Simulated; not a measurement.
# C₃H₈F₃HfN: one molecule under many settings, part 2 of 2

Gaussian basis; the settings change from run to run. Earlier steps stand in the parts before.

### 7 BHLYP/def2-TZVPD

This run has multiplicity 3, a grid of angular degree 23, D4 dispersion, high accuracy.

in.yaml reads:

```yaml
crystal:
  periodic: [false, false, false]
  atoms:
    - {symbol: C, position_ang: [1.916900, -0.795632, -0.209954]}
    - {symbol: C, position_ang: [1.006979, 0.083660, 0.633248]}
    - {symbol: N, position_ang: [-0.365729, 0.139759, 0.165868]}
    - {symbol: C, position_ang: [-1.107743, -1.095937, 0.308612]}
    - {symbol: Hf, position_ang: [-1.350780, 1.718160, -0.584613]}
    - {symbol: F, position_ang: [-2.857253, 2.057576, 0.549565]}
    - {symbol: F, position_ang: [-0.133777, 3.189267, -0.656826]}
    - {symbol: F, position_ang: [-2.027017, 1.225169, -2.307968]}
    - {symbol: H, position_ang: [1.938324, -0.449975, -1.246128]}
    - {symbol: H, position_ang: [2.936663, -0.768320, 0.181007]}
    - {symbol: H, position_ang: [1.591379, -1.837766, -0.206221]}
    - {symbol: H, position_ang: [1.019959, -0.268313, 1.675574]}
    - {symbol: H, position_ang: [1.410190, 1.101929, 0.648834]}
    - {symbol: H, position_ang: [-0.714429, -1.900317, -0.323126]}
    - {symbol: H, position_ang: [-1.106109, -1.442744, 1.350455]}
    - {symbol: H, position_ang: [-2.157536, -0.956507, 0.021684]}
basis:
  gaussian: {orbitals: def2-TZVPD, final_grid: {core_spheres: 8, valence_spheres: 7, degree: 23}}
magnetization: {spin_polarized: true, initial_magnetization: 2}
hamiltonian: {xc: {name: BHLYP}, dispersion: d4}
accuracy: high
output: {forces: true}
```

On the command line:

```
> dft run in.yaml --threads 2 --pin off --events-out ev --progress --plain --max-ram 22528MiB --backend cuda --devices 0, --max-vram 18GiB
```

Log:

```text
Functional definition: BHLYP
  name "BHLYP"
  cite "Becke, J. Chem. Phys. 98, 1372 (1993) doi:10.1063/1.464304"
  cite "Becke, Phys. Rev. A 38, 3098 (1988) doi:10.1103/PhysRevA.38.3098"
  cite "Lee, Yang & Parr, Phys. Rev. B 37, 785 (1988) doi:10.1103/PhysRevB.37.785"
  parameter a = 0.5
  exchange = (1 - a)*b88_x + a*exact_x
  correlation = lyp_c
6371 factors; integrals over basis functions are off by at most 2.0e-6 eV
mean field evaluation 1: about -14177.0009 eV, gradient 5.6e1 eV
mean field evaluation 2: about -14168.8333 eV, gradient 8.0e1 eV
mean field evaluation 4: about -14188.2815 eV, gradient 2.8e0 eV
mean field evaluation 8: about -14188.4449 eV, gradient 2.8e-1 eV
mean field evaluation 16: about -14188.4590 eV, gradient 9.2e-2 eV
mean field evaluation 32: about -14188.8064 eV, gradient 9.9e-8 eV
mean field -14188.80643585 eV, -521.4290189990 hartree, gradient 9.9e-8 eV, S^2 2.006871; 6 other end points of the search recorded, 0 dependent functions left out
the calculation of the forces begins
reference -14188.80647566 eV, -521.4290204620 hartree; 37, 35 occupied and 346, 348 virtual orbitals, 6371 factors
Total energy: -14189.23870395 eV, -521.4449045587 hartree
Atom 0 at     1.916900    -0.795632    -0.209954 Å, force     0.043287    -0.445546    -0.386677 eV/Å
Atom 1 at     1.006979     0.083660     0.633248 Å, force     0.588489     0.323448     0.741216 eV/Å
Atom 2 at    -0.365729     0.139759     0.165868 Å, force     2.047709    -3.887208     1.609049 eV/Å
Atom 3 at    -1.107743    -1.095937     0.308612 Å, force    -0.621559    -0.621523     0.262817 eV/Å
Atom 4 at    -1.350780     1.718160    -0.584613 Å, force    -3.557867     2.920365    -1.843476 eV/Å
Atom 5 at    -2.857253     2.057576     0.549565 Å, force    -0.408034     0.153776     1.102545 eV/Å
Atom 6 at    -0.133777     3.189267    -0.656826 Å, force     1.480009     1.713795    -0.107126 eV/Å
Atom 7 at    -2.027017     1.225169    -2.307968 Å, force     0.210552    -0.450092    -1.141864 eV/Å
Atom 8 at     1.938324    -0.449975    -1.246128 Å, force     0.014758    -0.065370     0.287346 eV/Å
Atom 9 at     2.936663    -0.768320     0.181007 Å, force    -0.374333     0.111006    -0.075505 eV/Å
Atom 10 at     1.591379    -1.837766    -0.206221 Å, force     0.099494     0.282177     0.008945 eV/Å
Atom 11 at     1.019959    -0.268313     1.675574 Å, force    -0.160159    -0.050397    -0.333371 eV/Å
Atom 12 at     1.410190     1.101929     0.648834 Å, force    -0.374871    -0.380781    -0.139145 eV/Å
Atom 13 at    -0.714429    -1.900317    -0.323126 Å, force     0.174160     0.242110     0.175041 eV/Å
Atom 14 at    -1.106109    -1.442744     1.350455 Å, force     0.245662     0.046131    -0.235988 eV/Å
Atom 15 at    -2.157536    -0.956507     0.021684 Å, force     0.592702     0.108109     0.076194 eV/Å
Dipole moment:     0.858376    -1.317733     0.578184 e Å
```

It took 18 s on 1 × H100 (card shared with other runs) with 2 threads of AMD EPYC 7R13, shared host; peak host memory 1.6 GiB.

Largest force 4.958 eV/Å, dipole 8.05 D, ⟨S²⟩ 2.007.

### 8 wPBEh/def2-mTZVPP

This run has atoms shaken by 0.15 Å, a grid of angular degree 23.

in.yaml reads:

```yaml
crystal:
  periodic: [false, false, false]
  atoms:
    - {symbol: C, position_ang: [2.034313, -0.878225, -0.167613]}
    - {symbol: C, position_ang: [1.030710, -0.163851, 0.679054]}
    - {symbol: N, position_ang: [-0.283971, 0.044668, 0.157605]}
    - {symbol: C, position_ang: [-1.038107, -0.943514, 0.458519]}
    - {symbol: Hf, position_ang: [-1.023812, 1.750699, -0.623034]}
    - {symbol: F, position_ang: [-2.869984, 2.073414, 0.859497]}
    - {symbol: F, position_ang: [-0.354051, 3.187170, -0.744466]}
    - {symbol: F, position_ang: [-1.918240, 1.317192, -2.295337]}
    - {symbol: H, position_ang: [1.942272, -0.398197, -1.195203]}
    - {symbol: H, position_ang: [3.183519, -0.730349, 0.099593]}
    - {symbol: H, position_ang: [1.593620, -2.130895, -0.139437]}
    - {symbol: H, position_ang: [0.890124, -0.324254, 1.888529]}
    - {symbol: H, position_ang: [1.538813, 1.066575, 0.460915]}
    - {symbol: H, position_ang: [-0.853934, -2.234346, -0.467553]}
    - {symbol: H, position_ang: [-0.807837, -1.492035, 1.400290]}
    - {symbol: H, position_ang: [-2.083734, -0.886014, -0.042330]}
basis:
  gaussian: {orbitals: def2-mTZVPP, final_grid: {core_spheres: 8, valence_spheres: 7, degree: 23}}
hamiltonian: {xc: {name: wPBEh}}
```

On the command line:

```
> dft run in.yaml --threads 2 --pin off --events-out ev --progress --plain --max-ram 22528MiB --backend cpu
```

Log:

```text
Functional definition: wPBEh
  name "wPBEh"
  cite "Heyd, Scuseria & Ernzerhof, J. Chem. Phys. 118, 8207 (2003) doi:10.1063/1.1564060"
  cite "Krukau, Vydrov, Izmaylov & Scuseria, J. Chem. Phys. 125, 224106 (2006) doi:10.1063/1.2404663"
  cite "Heyd & Scuseria, J. Chem. Phys. 120, 7274 (2004) doi:10.1063/1.1668634"
  cite "Ernzerhof & Perdew, J. Chem. Phys. 109, 3313 (1998) doi:10.1063/1.476928"
  cite "Perdew, Burke & Ernzerhof, Phys. Rev. Lett. 77, 3865 (1996) doi:10.1103/PhysRevLett.77.3865"
  parent pbe
  parameter a = 0.25
  parameter omega = 0.11/bohr
  exchange = wpbe_x - a*pbe_x_sr(omega) + a*exact_x_sr(omega)
  correlation = pbe_c
2052 factors; their error is unknown
139 factors; integrals over basis functions are off by at most 2.5e-7 eV
mean field evaluation 1: about -14159.6175 eV, gradient 1.0e2 eV
mean field evaluation 2: about -14032.4946 eV, gradient 2.7e2 eV
mean field evaluation 4: about -14179.0919 eV, gradient 2.9e1 eV
mean field evaluation 8: about -14180.3569 eV, gradient 3.2e-1 eV
mean field evaluation 16: about -14180.3867 eV, gradient 1.2e-3 eV
mean field -14180.38672363 eV, -521.1196002821 hartree, gradient 6.2e-5 eV, S^2 0.000000; 0 other end points of the search recorded, 0 dependent functions left out
reference -14180.38677315 eV, -521.1196021018 hartree; 36, 36 occupied and 193, 193 virtual orbitals, 2052 factors
Total energy: -14180.38677315 eV, -521.1196021018 hartree
```

It took 4.6 s on 2 threads of AMD EPYC 7R13, shared host.

### 9 B3LYP5/x2c-TZVPPall

Set apart from the defaults: high accuracy.

in.yaml reads:

```yaml
crystal:
  periodic: [false, false, false]
  atoms:
    - {symbol: C, position_ang: [1.916900, -0.795632, -0.209954]}
    - {symbol: C, position_ang: [1.006979, 0.083660, 0.633248]}
    - {symbol: N, position_ang: [-0.365729, 0.139759, 0.165868]}
    - {symbol: C, position_ang: [-1.107743, -1.095937, 0.308612]}
    - {symbol: Hf, position_ang: [-1.350780, 1.718160, -0.584613]}
    - {symbol: F, position_ang: [-2.857253, 2.057576, 0.549565]}
    - {symbol: F, position_ang: [-0.133777, 3.189267, -0.656826]}
    - {symbol: F, position_ang: [-2.027017, 1.225169, -2.307968]}
    - {symbol: H, position_ang: [1.938324, -0.449975, -1.246128]}
    - {symbol: H, position_ang: [2.936663, -0.768320, 0.181007]}
    - {symbol: H, position_ang: [1.591379, -1.837766, -0.206221]}
    - {symbol: H, position_ang: [1.019959, -0.268313, 1.675574]}
    - {symbol: H, position_ang: [1.410190, 1.101929, 0.648834]}
    - {symbol: H, position_ang: [-0.714429, -1.900317, -0.323126]}
    - {symbol: H, position_ang: [-1.106109, -1.442744, 1.350455]}
    - {symbol: H, position_ang: [-2.157536, -0.956507, 0.021684]}
basis:
  gaussian: {orbitals: x2c-TZVPPall}
hamiltonian: {xc: {name: B3LYP5}}
accuracy: high
output: {forces: true}
```

On the command line:

```
> dft run in.yaml --threads 2 --pin off --events-out ev --progress --plain --max-ram 22528MiB --backend cuda --devices 0, --max-vram 18GiB
```

Log:

```text
Functional definition: B3LYP5
  name "B3LYP5"
  cite "Stephens, Devlin, Chabalowski & Frisch, J. Phys. Chem. 98, 11623 (1994) doi:10.1021/j100096a001"
  cite "Becke, Phys. Rev. A 38, 3098 (1988) doi:10.1103/PhysRevA.38.3098"
  cite "Lee, Yang & Parr, Phys. Rev. B 37, 785 (1988) doi:10.1103/PhysRevB.37.785"
  cite "Vosko, Wilk & Nusair, Can. J. Phys. 58, 1200 (1980) doi:10.1139/p80-159"
  parameter a0 = 0.2
  parameter ax = 0.72
  parameter ac = 0.81
  exchange = (1 - a0 - ax)*slater_x + ax*b88_x + a0*exact_x
  correlation = (1 - ac)*vwn5_c + ac*lyp_c
7481 factors; integrals over basis functions are off by at most 2.0e-7 eV
mean field evaluation 1: about -423235.4505 eV, gradient 1.1e2 eV
mean field evaluation 2: about -423139.4232 eV, gradient 2.6e2 eV
mean field evaluation 4: about -423256.2336 eV, gradient 1.6e1 eV
mean field evaluation 8: about -423256.5454 eV, gradient 3.0e-1 eV
mean field evaluation 16: about -423256.7067 eV, gradient 5.9e-4 eV
mean field -423256.70669823 eV, -15554.3970774600 hartree, gradient 8.9e-8 eV, S^2 0.000000; 0 other end points of the search recorded, 0 dependent functions left out
the calculation of the forces begins
reference -423256.70675468 eV, -15554.3970795343 hartree; 66, 66 occupied and 360, 360 virtual orbitals, 7481 factors
Total energy: -423256.70675468 eV, -15554.3970795343 hartree
Relativity: scalar
Atom 0 at     1.916900    -0.795632    -0.209954 Å, force     0.178459    -0.147705    -0.124531 eV/Å
Atom 1 at     1.006979     0.083660     0.633248 Å, force     0.209478     0.163024     0.241806 eV/Å
Atom 2 at    -0.365729     0.139759     0.165868 Å, force    -0.171443     0.291621    -0.126007 eV/Å
Atom 3 at    -1.107743    -1.095937     0.308612 Å, force    -0.235886    -0.310060     0.025743 eV/Å
Atom 4 at    -1.350780     1.718160    -0.584613 Å, force     0.036855    -0.012714     0.018304 eV/Å
Atom 5 at    -2.857253     2.057576     0.549565 Å, force    -0.026792     0.022881     0.013501 eV/Å
Atom 6 at    -0.133777     3.189267    -0.656826 Å, force    -0.006996     0.012801    -0.004652 eV/Å
Atom 7 at    -2.027017     1.225169    -2.307968 Å, force    -0.014151     0.006645    -0.035438 eV/Å
Atom 8 at     1.938324    -0.449975    -1.246128 Å, force     0.013482    -0.021524     0.034964 eV/Å
Atom 9 at     2.936663    -0.768320     0.181007 Å, force    -0.026945    -0.007156    -0.021419 eV/Å
Atom 10 at     1.591379    -1.837766    -0.206221 Å, force     0.033565     0.040754    -0.010264 eV/Å
Atom 11 at     1.019959    -0.268313     1.675574 Å, force     0.006345     0.015832    -0.037000 eV/Å
Atom 12 at     1.410190     1.101929     0.648834 Å, force    -0.017006    -0.058487     0.008269 eV/Å
Atom 13 at    -0.714429    -1.900317    -0.323126 Å, force    -0.028078     0.025927     0.037258 eV/Å
Atom 14 at    -1.106109    -1.442744     1.350455 Å, force    -0.003640     0.000433    -0.038440 eV/Å
Atom 15 at    -2.157536    -0.956507     0.021684 Å, force     0.052752    -0.022273     0.017906 eV/Å
Dipole moment:     0.352750    -0.443814     0.223050 e Å
```

Run time: 18 s. Hardware: 1 × H100 (card shared with other runs) with 2 threads of AMD EPYC 7R13, shared host; peak host memory 1.9 GiB.

Largest force 0.390 eV/Å, dipole 2.93 D.

### 10 B2GP-PLYP/def2-TZVPP

This run has charge +1, multiplicity 2, atoms shaken by 0.08 Å, high accuracy.

in.yaml reads:

```yaml
crystal:
  periodic: [false, false, false]
  atoms:
    - {symbol: C, position_ang: [1.923401, -0.759303, -0.099460]}
    - {symbol: C, position_ang: [1.049915, -0.105156, 0.822376]}
    - {symbol: N, position_ang: [-0.219318, 0.150432, 0.127341]}
    - {symbol: C, position_ang: [-0.984013, -1.100091, 0.300762]}
    - {symbol: Hf, position_ang: [-1.322946, 1.663682, -0.518850]}
    - {symbol: F, position_ang: [-2.879477, 2.163289, 0.589901]}
    - {symbol: F, position_ang: [-0.182215, 3.217329, -0.649786]}
    - {symbol: F, position_ang: [-2.041601, 1.261822, -2.349054]}
    - {symbol: H, position_ang: [1.976815, -0.382038, -1.400919]}
    - {symbol: H, position_ang: [2.911070, -0.802257, 0.314091]}
    - {symbol: H, position_ang: [1.648760, -1.686835, -0.116591]}
    - {symbol: H, position_ang: [1.019157, -0.340532, 1.565247]}
    - {symbol: H, position_ang: [1.440025, 0.935116, 0.703875]}
    - {symbol: H, position_ang: [-0.679449, -1.876318, -0.407377]}
    - {symbol: H, position_ang: [-1.024592, -1.426999, 1.402194]}
    - {symbol: H, position_ang: [-2.151355, -0.910104, -0.081302]}
basis:
  gaussian: {orbitals: def2-TZVPP}
total_charge: 1
magnetization: {spin_polarized: true, initial_magnetization: 1}
hamiltonian: {xc: {name: B2GP-PLYP}}
accuracy: high
output: {forces: true}
```

Launched as before.

Log:

```text
Functional definition: B2GP-PLYP
  name "B2GP-PLYP"
  cite "Karton, Tarnopolsky, Lamère, Schatz & Martin, J. Phys. Chem. A 112, 12868 (2008) doi:10.1021/jp801805p"
  cite "Becke, Phys. Rev. A 38, 3098 (1988) doi:10.1103/PhysRevA.38.3098"
  cite "Lee, Yang & Parr, Phys. Rev. B 37, 785 (1988) doi:10.1103/PhysRevB.37.785"
  parameter a = 0.65
  parameter c = 0.36
  exchange = (1 - a)*b88_x + a*exact_x
  correlation = (1 - c)*lyp_c + c*(mp2_os + mp2_ss)
6846 factors; integrals over basis functions are off by at most 8.1e-6 eV
mean field evaluation 1: about -14136.6495 eV, gradient 6.9e1 eV
mean field evaluation 2: about -14136.8209 eV, gradient 6.9e1 eV
mean field evaluation 4: about -14153.2412 eV, gradient 1.0e1 eV
mean field evaluation 8: about -14153.7977 eV, gradient 6.1e-1 eV
mean field evaluation 16: about -14153.8084 eV, gradient 7.3e-3 eV
mean field evaluation 32: about -14153.8084 eV, gradient 2.1e-6 eV
mean field -14153.80841757 eV, -520.1428655497 hartree, gradient 6.2e-8 eV, S^2 0.759156; 0 other end points of the search recorded, 0 dependent functions left out
7 core orbitals not correlated: weight in the atoms' cores, before any rotation towards them, 1.000 or more for the frozen orbitals, at most 0.000 for the correlated occupied ones
reference -14153.80844443 eV, -520.1428665368 hartree; 29, 28 occupied and 349, 350 virtual orbitals, 6846 factors
second order -55.38457814 eV of doubles, -0.00000000 eV of singles
the calculation of the forces begins
Total energy: -14173.74689256 eV, -520.8755909908 hartree
Atom 0 at     1.923401    -0.759303    -0.099460 Å, force     3.071316     2.531296    -5.156644 eV/Å
Atom 1 at     1.049915    -0.105156     0.822376 Å, force     0.985069    15.014230   -26.835929 eV/Å
Atom 2 at    -0.219318     0.150432     0.127341 Å, force     1.819929    -6.424876     3.015695 eV/Å
Atom 3 at    -0.984013    -1.100091     0.300762 Å, force    -4.562719     1.114019    -0.271756 eV/Å
Atom 4 at    -1.322946     1.663682    -0.518850 Å, force    -4.760419     5.504542    -3.597615 eV/Å
Atom 5 at    -2.879477     2.163289     0.589901 Å, force     2.026463    -0.940811    -1.010006 eV/Å
Atom 6 at    -0.182215     3.217329    -0.649786 Å, force    -0.764851    -1.558238     0.237852 eV/Å
Atom 7 at    -2.041601     1.261822    -2.349054 Å, force     1.241723     0.274881     2.714694 eV/Å
Atom 8 at     1.976815    -0.382038    -1.400919 Å, force    -0.253998    -0.810606     4.518070 eV/Å
Atom 9 at     2.911070    -0.802257     0.314091 Å, force     0.691364     0.568263    -0.114935 eV/Å
Atom 10 at     1.648760    -1.686835    -0.116591 Å, force    -1.531616    -5.796314    -0.831871 eV/Å
Atom 11 at     1.019157    -0.340532     1.565247 Å, force    -1.696709    -8.956758    26.128301 eV/Å
Atom 12 at     1.440025     0.935116     0.703875 Å, force     0.222004    -0.432402     1.544255 eV/Å
Atom 13 at    -0.679449    -1.876318    -0.407377 Å, force     0.504584     0.047191     0.303803 eV/Å
Atom 14 at    -1.024592    -1.426999     1.402194 Å, force     0.276255     0.369114    -1.801401 eV/Å
Atom 15 at    -2.151355    -0.910104    -0.081302 Å, force     2.731604    -0.503532     1.157488 eV/Å
Dipole moment:     1.130792    -1.740264     0.786686 e Å
```

It took 35 s on 1 × H100 (card shared with other runs) with 2 threads of AMD EPYC 7R13, shared host; peak host memory 6.8 GiB.

Largest force 30.766 eV/Å, ⟨S²⟩ 0.759.

### 11 The runs in one table

```tsv
level	charge	multiplicity	geometry	functions	energy (eV)	time
SPW92/def2-SVP	0	1	relaxed, point charge	170	-14089.414	3.8 s
revPBE/ANO-RCC-VTZP	0	1	relaxed	426	-423266.681	12 s
B2GP-PLYP/def2-TZVP	0	1	scaled	305	-14183.769	2.9 s
RPBE/def2-TZVPD	0	1	shaken	383	-14190.431	13 s
PBE0-DH/def2-TZVP	1	2	scaled	305	-14177.379	14 s
BHLYP/def2-TZVPD	0	3	relaxed	383	-14189.239	18 s
wPBEh/def2-mTZVPP	0	1	shaken	229	-14180.387	4.6 s
B3LYP5/x2c-TZVPPall	0	1	relaxed	426	-423256.707	18 s
B2GP-PLYP/def2-TZVPP	1	2	shaken	385	-14173.747	35 s
```

### 12 What came out

What follows sums up all 2 parts.

| quantity | value |
| --- | --- |
| runs | 9 |
| quickest | B2GP-PLYP/def2-TZVP, 2.9 s |
| slowest | B2GP-PLYP/def2-TZVPP, 35 s |
| spread of total energies, same state and geometry | 10.0 eV |
| dipole, same state and geometry | 2.93 to 2.94 D |

What this shows: B2GP-PLYP/def2-TZVPP took 12 times as long as B2GP-PLYP/def2-TZVP. The jobs differ in tasks and options as well as level. The totals spread over 10 eV; they can't be compared across methods or bases. At the PBE0-D4/def2-TZVP geometry and in the same state, runs without warnings or point charges leave forces up to 0.54 eV/Å (revPBE/ANO-RCC-VTZP), against 25.1 eV/Å where the atoms were moved.
